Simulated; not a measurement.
# TiPt3: one candidate structure, part 3 of 3

Aim: relax TiPt3 from this start, A15 type (Pm-3n, No. 223), and see where it ends.

DFT PBE, scalar-relativistic, plane waves, PAW.

### 4 Full relaxation (candidate A)

input.yaml reads:

```yaml
crystal:
  lattice:
    - [5.0470569078, 0.0, 0.0]
    - [0.0, 5.0470569078, 0.0]
    - [0.0, 0.0, 5.0470569078]
  atoms:
    - { symbol: Ti, position: [0.0, 0.0, 0.0] }
    - { symbol: Ti, position: [0.5, 0.5, 0.5] }
    - { symbol: Pt, position: [0.0, 0.5, 0.25] }
    - { symbol: Pt, position: [0.0, 0.5, 0.75] }
    - { symbol: Pt, position: [0.25, 0.0, 0.5] }
    - { symbol: Pt, position: [0.75, 0.0, 0.5] }
    - { symbol: Pt, position: [0.5, 0.75, 0.0] }
    - { symbol: Pt, position: [0.5, 0.25, 0.0] }
basis:
  ecutwfc: 420
kpoints:
  mp_grid: { grid: [8, 8, 8] }
hamiltonian:
  xc: pbe
scf:
  occupations: { method: gaussian, width: 0.1 }
output:
  forces: true
  stress: true
  eigenvalues: true
relax:
  adjacent_minimum: "off"
  f_tol: 0.01
  max_steps: 80
  cell: { stress_tol: 0.05 }
```

Launch:

```bash
$ dft run input.yaml --threads 1 --pin off --max-ram 2560MiB --backend cpu --events-out ev --progress --plain --runs-dir out
```

Standard output:

```text
Warning: RAYON_NUM_THREADS=1 ignored (pool sized by the plan → 1); use --threads N
Engine: dft, aarch64-unknown-linux-gnu
Pseudopotentials: kind: paw
Pseudopotential: Ti, paw, valence charge 12, recommended cutoff 420 eV (normal), Ti.paw
Pseudopotential: Pt, paw, valence charge 18, recommended cutoff 420 eV (normal), Pt.paw
Functional definition: PBE
  parameter kappa = 0.804
  parameter beta = 0.06672455060314922
  exchange = pbe_x(kappa = kappa, mu = beta*pi^2/3)
  correlation = pbe_c(beta = beta)
Crystal: 8 atoms, lattice volume = 128.563 Å³
Basis set: ecut = 420 eV, 2517 PW (Γ), exchange–correlation on 72×72×72 points (8 copies of the dense FFT grid, shifted against one another)
Bands: 80, of which v1, the nominal top of the filled ones, is band 66 counted from 1 (65 counted from 0)
Symmetry: 48 space group operations
Space group: Pm-3n (ITA 223), of the structure as read, at distance tolerance 5.0e-5 Å
k-points: 35 of 512
Non-local potential: Ti, projectors of the file, l = 0: 3, l = 1: 2, l = 2: 3, l = 3: 1
Non-local potential: Pt, projectors of the file, l = 0: 3, l = 1: 2, l = 2: 2, l = 3: 1
PAW form: soft (Blöchl's): semilocal exchange-correlation on the pseudo side does not see the compensation charge
PAW one-centre angular grid: Ti, 590 points (default); XC on 64 Gauss nodes
PAW one-centre angular grid: Pt, 590 points (default); XC on 64 Gauss nodes
Initial density: superposition of atomic densities (neutral atoms: chi_scale 0, normalization atom), corrected by the library's trained network
Initial wavefunctions: pseudopotential atomic-orbital guess
Functional: x = pbe(κ = 0.804, μ = 0.2195149727645171), c = pbe(β = 0.06672455060314922)
SCF iter   1: F=—  HF=-80142.174301 eV  |F-HF|=—  |Δ(HF+E_count)|=         —  Δρ=7.01e-3  dr2=6.90e-2  ethr=1.77e-3  ⟨swp⟩=5.1  Hψ=8571  notcnv=0
preconditioner: auto → Kerker (q_TF=auto, 2.740 Å⁻¹)  [metal: Δε(μ)=0.029 eV  Ē_g=5.413 eV  σ=0.100 eV  W_gap=0.16  n_scr=32 (ndim 8)  ℏωp=27.0 eV  f_vac=0.000  D(μ)=4.26/eV (n_scr^D=26)]
SCF iter   2: F=—  HF=-80142.175434 eV  |F-HF|=—  |Δ(HF+E_count)|=   1.13e-3  Δρ=3.91e-3  dr2=2.54e-2  ethr=5.23e-5  ⟨swp⟩=1.7  Hψ=3412  notcnv=0  defer=4
SCF iter   3: F=—  HF=-80142.173490 eV  |F-HF|=—  |Δ(HF+E_count)|=   1.94e-3  Δρ=4.68e-4  dr2=4.27e-4  ethr=1.93e-5  ⟨swp⟩=1.9  Hψ=3041  notcnv=0  defer=4
SCF iter   4: F=—  HF=-80142.173493 eV  |F-HF|=—  |Δ(HF+E_count)|=   2.59e-6  Δρ=1.10e-4  dr2=6.34e-6  ethr=3.23e-7  ⟨swp⟩=2.0  Hψ=3483  notcnv=0  defer=4
SCF iter   5: F=—  HF=-80142.173313 eV  |F-HF|=—  |Δ(HF+E_count)|=   1.80e-4  Δρ=1.97e-5  dr2=6.47e-7  ethr=4.80e-9  ⟨swp⟩=2.4  Hψ=4213  notcnv=0  defer=4
SCF iter   6: F=-80142.173313 eV  HF=-80142.173313 eV  |F-HF|=8.73e-11  |Δ(HF+E_count)|=   6.52e-9  Δρ=3.96e-6  dr2=1.07e-8  ethr=7.58e-11  ⟨swp⟩=7.5  Hψ=9598  notcnv=0
SCF 1 converged in 6 iterations: F = -80142.173313 eV  dr2 = 1.07e-8
relax step   1: F+E_penalty+E_count = -80142.17331303 eV  Δ(F+E_penalty+E_count) = +0.000e0 eV  max|allowed force component| = 5.439e-17 eV/Å  Δτ_max = 0.0000 Å  P = -0.257 GPa  Ω = 128.563 Å³  (6 SCF iters, dr2 threshold 1.00e-7 eV, accepted)
Crystal: 8 atoms, lattice volume = 128.123 Å³
Initial density: handed on by an earlier stage of this run
Initial wavefunctions: those handed on with the density
iter 1 solved again at ethr=3.02e-6 eV; its pass at ethr=3.10e-3 eV (dr2=3.99e-3 eV) is discarded
SCF iter   1: F=—  HF=-80142.173729 eV  |F-HF|=—  |Δ(HF+E_count)|=         —  Δρ=1.22e-3  dr2=3.97e-3  ethr=3.02e-6  ⟨swp⟩=1.1  Hψ=8111  notcnv=0
preconditioner: auto → Kerker (q_TF=auto, 2.742 Å⁻¹)  [metal: Δε(μ)=0.023 eV  Ē_g=5.469 eV  σ=0.100 eV  W_gap=0.13  n_scr=32 (ndim 8)  ℏωp=27.1 eV  f_vac=0.000  D(μ)=4.17/eV (n_scr^D=26)]
SCF iter   2: F=—  HF=-80142.173488 eV  |F-HF|=—  |Δ(HF+E_count)|=   2.41e-4  Δρ=6.75e-4  dr2=1.29e-3  ethr=3.01e-6  ⟨swp⟩=1.0  Hψ=2800  notcnv=0
SCF iter   3: F=—  HF=-80142.173366 eV  |F-HF|=—  |Δ(HF+E_count)|=   1.22e-4  Δρ=7.08e-5  dr2=8.90e-6  ethr=9.76e-7  ⟨swp⟩=1.0  Hψ=2800  notcnv=0
SCF iter   4: F=—  HF=-80142.173190 eV  |F-HF|=—  |Δ(HF+E_count)|=   1.76e-4  Δρ=2.06e-5  dr2=4.61e-7  ethr=6.74e-9  ⟨swp⟩=2.4  Hψ=4547  notcnv=0
iter 5 did not close the SCF: its close was put off for the readings that it lacked (scf_convergence_deferred on its scf_iter line)
SCF iter   5: F=-80142.173190 eV  HF=-80142.173190 eV  |F-HF|=9.75e-9  |Δ(HF+E_count)|=   5.55e-8  Δρ=5.00e-6  dr2=2.73e-8  ethr=3.49e-10  ⟨swp⟩=2.7  Hψ=4828  notcnv=0
SCF iter   6: F=-80142.173190 eV  HF=-80142.173190 eV  |F-HF|=2.33e-10  |Δ(HF+E_count)|=   2.27e-9  Δρ=7.73e-7  dr2=8.69e-10  ethr=2.07e-11  ⟨swp⟩=2.0  Hψ=7563  notcnv=0
SCF 2 converged in 6 iterations: F = -80142.173190 eV  dr2 = 8.69e-10
relax step   2: F+E_penalty+E_count = -80142.17318962 eV  Δ(F+E_penalty+E_count) = +1.234e-4 eV  max|allowed force component| = 1.250e-16 eV/Å  Δτ_max = 0.0000 Å  P = +0.466 GPa  Ω = 128.123 Å³  energy of the carried Pulay correction = +1.610e-4 eV  (6 SCF iters, dr2 threshold 1.65e-7 eV, rejected (line search))
Crystal: 8 atoms, lattice volume = 128.406 Å³
iter 1 solved again at ethr=1.24e-6 eV; its pass at ethr=3.10e-3 eV (dr2=1.64e-3 eV) is discarded
SCF iter   1: F=—  HF=-80142.173833 eV  |F-HF|=—  |Δ(HF+E_count)|=         —  Δρ=7.85e-4  dr2=1.64e-3  ethr=1.24e-6  ⟨swp⟩=1.0  Hψ=7893  notcnv=0
preconditioner: auto → Kerker (q_TF=auto, 2.741 Å⁻¹)  [metal: Δε(μ)=0.019 eV  Ē_g=5.467 eV  σ=0.100 eV  W_gap=0.10  n_scr=32 (ndim 8)  ℏωp=27.0 eV  f_vac=0.000  D(μ)=4.13/eV (n_scr^D=26)]
SCF iter   2: F=—  HF=-80142.173738 eV  |F-HF|=—  |Δ(HF+E_count)|=   9.49e-5  Δρ=4.33e-4  dr2=5.32e-4  ethr=1.24e-6  ⟨swp⟩=1.0  Hψ=2800  notcnv=0
SCF iter   3: F=—  HF=-80142.173687 eV  |F-HF|=—  |Δ(HF+E_count)|=   5.14e-5  Δρ=4.50e-5  dr2=3.38e-6  ethr=4.03e-7  ⟨swp⟩=1.0  Hψ=2800  notcnv=0
SCF iter   4: F=—  HF=-80142.173496 eV  |F-HF|=—  |Δ(HF+E_count)|=   1.91e-4  Δρ=1.32e-5  dr2=2.09e-7  ethr=2.56e-9  ⟨swp⟩=2.3  Hψ=4772  notcnv=0
SCF iter   5: F=—  HF=-80142.173496 eV  |F-HF|=—  |Δ(HF+E_count)|=   2.82e-8  Δρ=2.96e-6  dr2=9.86e-9  ethr=1.58e-10  ⟨swp⟩=2.9  Hψ=4878  notcnv=0
SCF iter   6: F=—  HF=-80142.173496 eV  |F-HF|=—  |Δ(HF+E_count)|=  8.59e-10  Δρ=4.97e-7  dr2=3.72e-10  ethr=7.47e-12  ⟨swp⟩=2.1  Hψ=4090  notcnv=0
SCF iter   7: F=-80142.173496 eV  HF=-80142.173496 eV  |F-HF|=0.00e0  |Δ(HF+E_count)|=  2.91e-11  Δρ=1.24e-7  dr2=1.54e-11  ethr=1.00e-12  ⟨swp⟩=4.0  Hψ=8554  notcnv=0
SCF 3 converged in 7 iterations: F = -80142.173496 eV  dr2 = 1.54e-11
relax step   3: F+E_penalty+E_count = -80142.17349628 eV  Δ(F+E_penalty+E_count) = -1.832e-4 eV  max|allowed force component| = 4.939e-17 eV/Å  Δτ_max = 0.0000 Å  P = -0.001 GPa  Ω = 128.406 Å³  energy of the carried Pulay correction = +5.723e-5 eV  (7 SCF iters, accepted)
Initial wavefunctions: pseudopotential atomic-orbital guess (no wavefunctions were taken with the density)
iter 1 solved again at ethr=5.75e-8 eV; its pass at ethr=3.10e-3 eV (dr2=7.59e-5 eV) is discarded
SCF iter   1: F=—  HF=-80142.173612 eV  |F-HF|=—  |Δ(HF+E_count)|=         —  Δρ=3.86e-6  dr2=3.66e-9  ethr=5.75e-8  ⟨swp⟩=3.0  Hψ=14949  notcnv=0
eigensolver tolerance schedule: the retry pair's looser diagonalisation over-reported the residual by 20749.89 of it (diagonalisation noise at 0.63 of the residual, at the tolerance the schedule requests for it); recorded, not acted on — ethr = c·dr2/N_el stays at c = 1.0e-1
preconditioner: auto → Kerker (q_TF=auto, 2.741 Å⁻¹)  [metal: Δε(μ)=0.020 eV  Ē_g=5.462 eV  σ=0.100 eV  W_gap=0.11  n_scr=32 (ndim 8)  ℏωp=27.0 eV  f_vac=0.000  D(μ)=4.15/eV (n_scr^D=26)]
SCF iter   2: F=—  HF=-80142.173430 eV  |F-HF|=—  |Δ(HF+E_count)|=   1.81e-4  Δρ=1.96e-6  dr2=8.12e-10  ethr=2.77e-12  ⟨swp⟩=3.0  Hψ=6465  notcnv=0
iter 3 did not close the SCF: its close was put off for the readings that it lacked (scf_convergence_deferred on its scf_iter line)
SCF iter   3: F=-80142.173430 eV  HF=-80142.173430 eV  |F-HF|=0.00e0  |Δ(HF+E_count)|=  2.91e-10  Δρ=4.32e-7  dr2=6.04e-11  ethr=1.00e-12  ⟨swp⟩=3.0  Hψ=5046  notcnv=0
iter 4 did not close the SCF: its close was put off for the readings that it lacked (scf_convergence_deferred on its scf_iter line)
SCF iter   4: F=-80142.173430 eV  HF=-80142.173430 eV  |F-HF|=0.00e0  |Δ(HF+E_count)|=  1.46e-11  Δρ=6.28e-8  dr2=3.36e-12  ethr=1.00e-12  ⟨swp⟩=1.0  Hψ=2800  notcnv=0
iter 5 did not close the SCF: its close was put off for the readings that it lacked (scf_convergence_deferred on its scf_iter line)
SCF iter   5: F=-80142.173430 eV  HF=-80142.173430 eV  |F-HF|=1.46e-11  |Δ(HF+E_count)|=    0.00e0  Δρ=9.17e-9  dr2=9.67e-14  ethr=1.00e-12  ⟨swp⟩=1.0  Hψ=2800  notcnv=0
iter 6 did not close the SCF: its close was put off for the readings that it lacked (scf_convergence_deferred on its scf_iter line)
SCF iter   6: F=-80142.173430 eV  HF=-80142.173430 eV  |F-HF|=0.00e0  |Δ(HF+E_count)|=    0.00e0  Δρ=2.63e-9  dr2=7.53e-15  ethr=1.00e-12  ⟨swp⟩=1.0  Hψ=2800  notcnv=0
SCF iter   7: F=-80142.173430 eV  HF=-80142.173430 eV  |F-HF|=4.37e-11  |Δ(HF+E_count)|=  1.46e-11  Δρ=1.02e-9  dr2=5.63e-16  ethr=1.00e-12  ⟨swp⟩=1.0  Hψ=5740  notcnv=0
SCF 4 converged in 7 iterations: F = -80142.173430 eV  dr2 = 5.63e-16
relax step   4: F+E_penalty+E_count = -80142.17343037 eV  Δ(F+E_penalty+E_count) = +6.591e-5 eV  max|allowed force component| = 4.765e-17 eV/Å  Δτ_max = 0.0000 Å  P = -0.000 GPa  Ω = 128.406 Å³  stress off target by 4.54e-4 GPa  SCF on the basis re-selected at this cell (its energy is not comparable with the rows above)  (7 SCF iters)
basis re-selected at this cell: Δ(F+E_penalty+E_count) = +6.591e-5 eV, ΔP = +0.001 GPa vs the last step (what re-selecting the basis moved, of the pressure what is left beyond the Pulay correction that the steps carried, after the strain that the cell walked since its last selection, with what the two solves' SCF thresholds leave and, on support functions, any second-order correction that the steps lacked; it is no measure of the basis error at this ecutwfc). This SCF's stress stands 4.54e-4 GPa from its target on what of the cell is left free (relax.cell.stress_tol is 5.00e-2 GPa) and its largest allowed force component is 4.77e-17 eV/Å (relax.f_tol is 1.00e-2 eV/Å): within both
SCF converged after 7 iterations
Free energy (F): -80142.173430 eV
Harris-Foulkes:  -80142.173430 eV  (|F-HF|=4.37e-11)
Internal energy: -80142.152691 eV  (E = F + TS)
E sigma→0 (E₀):  -80142.163061 eV
Entropy (-TS):   -0.020739 eV (-2.592 meV/atom)
Fermi energy:    19.759395 eV
--- Per-component energies (eV) ---
  E_band       = -1297.005906
  E_kinetic    = 4373.085531
  E_local      = -11254.269826  (includes V_loc(G=0)·N_el)
  E_nonlocal   = 1211.458243
  E_hartree    = 4255.408919
  E_xc         = -1768.402816
  E_vxc        = -2064.417691  (∫ρ·V_xc dr)
  E_paw        = -58818.717792  (= ΣΔE_a)
  E_vpaw       = -2073.681422  (= ΣTr[D̂ρ^β])
  E_aug_tail   = 0.001421  (compensation charges beyond the density's cutoff)
  E_ewald      = -18140.716370
  E_smearing   = -0.020739  (= −TS)
  E_closure    = 0.000000  (closes the sum)
  Σ components = -80142.173430   (vs F -80142.173430, Δ=0.00e0)
--- Forces (eV/Å), atoms counted from 1 ---
  atom   1  Ti    -0.00000000     0.00000000     0.00000000
  atom   2  Ti     0.00000000     0.00000000    -0.00000000
  atom   3  Pt     0.00000000    -0.00000000    -0.00000000
  atom   4  Pt    -0.00000000     0.00000000     0.00000000
  atom   5  Pt     0.00000000     0.00000000    -0.00000000
  atom   6  Pt    -0.00000000    -0.00000000     0.00000000
  atom   7  Pt     0.00000000     0.00000000     0.00000000
  atom   8  Pt    -0.00000000    -0.00000000    -0.00000000
  max |Σ_I F_I| component: 3.82e-17 eV/Å
--- Stress (GPa, compression-positive) ---
       -0.000454       0.000000       0.000000
        0.000000      -0.000454      -0.000000
        0.000000      -0.000000      -0.000454
  P = ⅓ Tr σ = -0.0005 GPa (-0.005 kbar)
--- Band table (eV; the first three rows and the last of 35) ---
  k-point 0: bands = ["-78.2952", "-78.2889", "-78.2889", "-78.2487", "-78.2487", "-78.2487", "-37.6565", "-37.6557", "-32.9861", "-32.9861", "-32.9463", "-32.5256", "-32.5256", "-32.5256", "-32.4341", "-32.4341", "-32.4341", "-32.4236", "-32.4236", "-32.4236", "-32.3976", "-32.3976", "-32.3976", "-32.3040", "-32.3040", "-32.3040", "-13.8762", "-13.8762", "-13.8762", "-13.8740", "-13.8740", "-13.8740", "10.8630", "13.1786", "13.1786", "14.3617", "14.3897", "14.3897", "14.3897", "15.1598", "15.4869", "15.4869", "15.4869", "15.7448", "16.0566", "16.0566", "16.0566", "16.2984", "16.2984", "16.9113", "16.9113", "16.9113", "18.0679", "18.0679", "18.1939", "18.1939", "18.1939", "18.9079", "18.9079", "18.9079", "18.9114", "18.9114", "18.9114", "18.9521", "18.9521", "20.7982", "20.7982", "20.8398", "20.8398", "20.8398", "21.3731", "21.3731", "21.3731", "22.2812", "22.2812", "22.2812", "23.9434", "23.9434", "24.8102", "27.1749"]
  k-point 1: bands = ["-78.2946", "-78.2891", "-78.2878", "-78.2503", "-78.2487", "-78.2487", "-37.6566", "-37.6558", "-32.9853", "-32.9740", "-32.9350", "-32.5246", "-32.5246", "-32.5217", "-32.4383", "-32.4383", "-32.4373", "-32.4226", "-32.4189", "-32.4189", "-32.3991", "-32.3991", "-32.3986", "-32.3302", "-32.3041", "-32.3041", "-13.8766", "-13.8760", "-13.8760", "-13.8746", "-13.8740", "-13.8740", "10.9827", "13.1414", "13.3050", "14.2894", "14.4113", "14.4306", "14.4306", "15.3296", "15.3321", "15.5275", "15.5275", "15.7638", "15.8702", "15.8702", "16.0565", "16.1297", "16.4233", "16.7932", "17.1060", "17.1060", "17.9579", "18.0977", "18.0977", "18.2301", "18.2624", "18.7341", "18.8293", "18.8317", "18.8317", "18.9772", "18.9772", "19.0064", "19.1007", "20.7199", "20.8792", "20.9559", "20.9640", "20.9640", "21.0975", "21.0975", "21.3670", "21.5144", "22.5070", "22.5070", "23.9014", "24.2055", "25.3992", "26.0365"]
  k-point 2: bands = ["-78.2934", "-78.2896", "-78.2840", "-78.2548", "-78.2487", "-78.2487", "-37.6566", "-37.6561", "-32.9831", "-32.9677", "-32.8744", "-32.5223", "-32.5223", "-32.5107", "-32.4474", "-32.4433", "-32.4433", "-32.4198", "-32.4132", "-32.4132", "-32.4035", "-32.4021", "-32.4021", "-32.4014", "-32.3042", "-32.3042", "-13.8775", "-13.8761", "-13.8756", "-13.8756", "-13.8738", "-13.8738", "11.3234", "13.0275", "13.5915", "14.1418", "14.5398", "14.5398", "14.6301", "15.0403", "15.3201", "15.5451", "15.5451", "15.6594", "15.6594", "15.8166", "16.0328", "16.0497", "16.6614", "16.7128", "17.3426", "17.3426", "17.7009", "17.9573", "17.9573", "18.3227", "18.3682", "18.5636", "18.6919", "18.7086", "18.7086", "19.0804", "19.1077", "19.1077", "19.2103", "20.3220", "20.5244", "20.5244", "20.6811", "20.9779", "21.3098", "21.3433", "21.3544", "21.3544", "22.8407", "22.8407", "23.7616", "24.1288", "24.9819", "25.5241"]
  k-point 34: bands = ["-78.2699", "-78.2699", "-78.2699", "-78.2699", "-78.2699", "-78.2699", "-37.6576", "-37.6576", "-32.6483", "-32.6483", "-32.6483", "-32.6483", "-32.6483", "-32.6483", "-32.4945", "-32.4945", "-32.4412", "-32.4412", "-32.4412", "-32.4412", "-32.4412", "-32.4412", "-32.4191", "-32.4191", "-32.4191", "-32.4191", "-13.8768", "-13.8768", "-13.8768", "-13.8768", "-13.8768", "-13.8768", "14.5329", "14.5329", "14.5329", "14.5329", "14.5329", "14.5329", "15.5071", "15.5071", "15.9128", "15.9128", "15.9128", "15.9128", "15.9128", "15.9128", "16.0364", "16.0364", "16.0364", "16.0364", "16.4391", "16.4391", "16.4391", "16.4391", "16.4391", "16.4391", "18.2412", "18.2412", "18.2412", "18.2412", "18.2412", "18.2412", "19.6567", "19.6567", "19.6567", "19.6567", "19.6567", "19.6567", "21.2732", "21.2732", "21.5918", "21.5918", "21.5918", "21.5918", "21.9976", "21.9976", "21.9976", "21.9976", "21.9976", "21.9976"]
--- Relaxed structure (3 steps of the walk, 2 accepted, 1 SCFs on fresh bases) ---
  F+E_penalty+E_count = -80142.17343037 eV   max|allowed force component| = 4.765e-17 eV/Å   (the final SCF, on the basis selected at the relaxed cell)
  cell:  # Å, volume = 128.4061 Å³
    - [5.045008431756073, -3.209883240645393e-35, 6.419766481290786e-35]
    - [0.0, 5.045008431756073, 0.0]
    - [0.0, 0.0, 5.045008431756073]
  atoms:
    - { symbol: Ti, position: [-1.5899777332036137e-35, -1.9874721665045207e-37, -2.9812082497567742e-37] }
    - { symbol: Ti, position: [0.5000000000000001, 0.5000000000000001, 0.5000000000000001] }
    - { symbol: Pt, position: [1.5899777332036137e-35, 0.5000000000000001, 0.25000000000000006] }
    - { symbol: Pt, position: [2.543964373125782e-35, 0.5000000000000001, 0.7500000000000001] }
    - { symbol: Pt, position: [0.25000000000000006, -4.630810147955524e-35, 0.5000000000000001] }
    - { symbol: Pt, position: [0.7500000000000001, -5.584796787877693e-35, 0.5000000000000001] }
    - { symbol: Pt, position: [0.5000000000000001, 0.7500000000000001, 2.8818346414315494e-36] }
    - { symbol: Pt, position: [0.5000000000000001, 0.25000000000000006, -4.2730651579847114e-36] }
```

Run time: 84 s. Hardware: 1 thread of Arm Neoverse V2, shared host; peak memory 0.56 GiB.

The steps of the relaxation:

```csv
step,energy from step 1 (eV/cell),largest force component (eV/Å),pressure (GPa),volume (Å³)
1,0.0000,0.0000,-0.26,128.56
2,0.0001,0.0000,0.47,128.12
3,-0.0002,0.0000,0.00,128.41
4,-0.0001,0.0000,0.00,128.41
```

Step 1 is the start. Step 4 repeats the geometry before it on a plane-wave basis chosen anew for that cell, so its energy need not be comparable with the rows above. Step 2 was tried and not accepted.

|  | before | after | change |
| --- | --- | --- | --- |
| a (Å) | 5.047 | 5.045 | 0.0 % |
| b (Å) | 5.047 | 5.045 | 0.0 % |
| c (Å) | 5.047 | 5.045 | 0.0 % |
| volume (Å³/atom) | 16.07 | 16.05 | -0.1 % |
| shortest distance (Å) | 2.524 | 2.523 | 0.0 % |
| space group (0.01 Å) | Pm-3n | Pm-3n | same |

Forces and stress were held to the start's 48 operations: a distortion of lower symmetry was not tested.

### 5 What came out

The summary covers parts 1 to 3.

Formation energies count from the elements, computed with the same settings in runs not shown here.

Rows marked E are candidates relaxed earlier by the same steps.

| candidate | start | space group at the end | atoms | volume (Å³/atom) | energy above the lowest (meV/atom) | gap on the mesh (eV) | formation energy (eV/atom) |
| --- | --- | --- | --- | --- | --- | --- | --- |
| E1 | structure listed in a database for this formula (P6_3/mmc, No. 194) | P6_3/mmc | 8 | 15.38 | 0.0 | 0.00 | -0.846 |
| A | A15 type (Pm-3n, No. 223) | Pm-3n | 8 | 16.05 | 255.7 | 0.00 | -0.590 |

The lowest is E1, in P6_3/mmc; A follows 256 meV/atom higher. The ranking holds among these candidates alone. With -0.85 eV/atom the lowest lies under the elements, which doesn't yet make it stable against other compounds of them. The runs treat Pt without spin-orbit coupling.
